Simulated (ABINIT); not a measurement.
Set up this calculation in ABINIT 10.8.3 (patched build), as the native input.

```
Task                : equation of state
Functional          : PBEsol
Potentials or basis : PseudoDojo NC SR PBEsol v0.4.1 standard
Cutoff              : 1116 eV
k mesh              : 9 × 9 × 9
Occupations         : fermi-dirac, width 0.05 eV
Spin                : no spin polarisation
```

Crystal: SrC2.

```xyz
3
Lattice="-2.0572 2.0572 3.3830 2.0572 -2.0572 3.3830 2.0572 2.0572 -3.3830" Properties=species:S:1:pos:R:3 pbc="T T T"
Sr    0.0000    0.0000    0.0000
C     0.0000    0.0000    3.9784
C     0.0000    0.0000    2.7876
```

These files were run (other wordings do the same):

run.abi

```
# Datasets: one volume each
ndtset 7
scalecart1 3*0.9795861087
scalecart2 3*0.9864848297
scalecart3 3*0.9932883884
scalecart4 3*1.0000000000
scalecart5 3*1.0066227096
scalecart6 3*1.0131594038
scalecart7 3*1.0196128224

# Pseudopotentials
pp_dirpath "./"
pseudos "Sr.upf, C.upf"

# Structure
acell 3*1.0 Angstrom
rprim
    -2.0571500000     2.0571500000     3.3830000000
     2.0571500000    -2.0571500000     3.3830000000
     2.0571500000     2.0571500000    -3.3830000000
ntypat 2
znucl 38 6
natom 3
typat 1 2 2
xred
     0.0000000000     0.0000000000     0.0000000000
     0.5880000000     0.5880000000     0.0000000000
     0.4120000000     0.4120000000     0.0000000000

# Plane-wave basis
ecut 41.0

# k points
kptopt 1
ngkpt 9 9 9
nshiftk 1
shiftk 0.0 0.0 0.0

# Exchange and correlation
ixc -116133

# Bands and occupations
nband 13
occopt 3
tsmear 0.00183747

# SCF cycle
nstep 100
tolvrs 1.0e-10

# Output
iomode 3
prtwf 0
prtden 0
prteig 0
prtebands 0
enunit 1
```

Potentials or basis: PseudoDojo NC SR PBEsol v0.4.1 standard.

The run is started by

```sh
$ mpirun --bind-to none -np 4 abinit run.abi > log 2>&1
```

Results of the run:

```yaml
Equilibrium_volume: "20.34 Å³/atom (rough: see the caveat)"
Bulk_modulus_at_fixed_shape_and_positions: 73 GPa (rough)
```

Caveat: pressures at fixed basis lie under the slope of the energies; the minimum lies near or beyond the end of the volumes run; the cell was scaled at fixed shape and fractional positions, which overstates the stiffness of a crystal with free parameters, most of all of layers and chains.

Wall time 3.6 min on 4 MPI ranks on Intel(R) Xeon(R) 6975P-C (Granite Rapids), on a shared host, peak memory 0.56 GiB a rank.
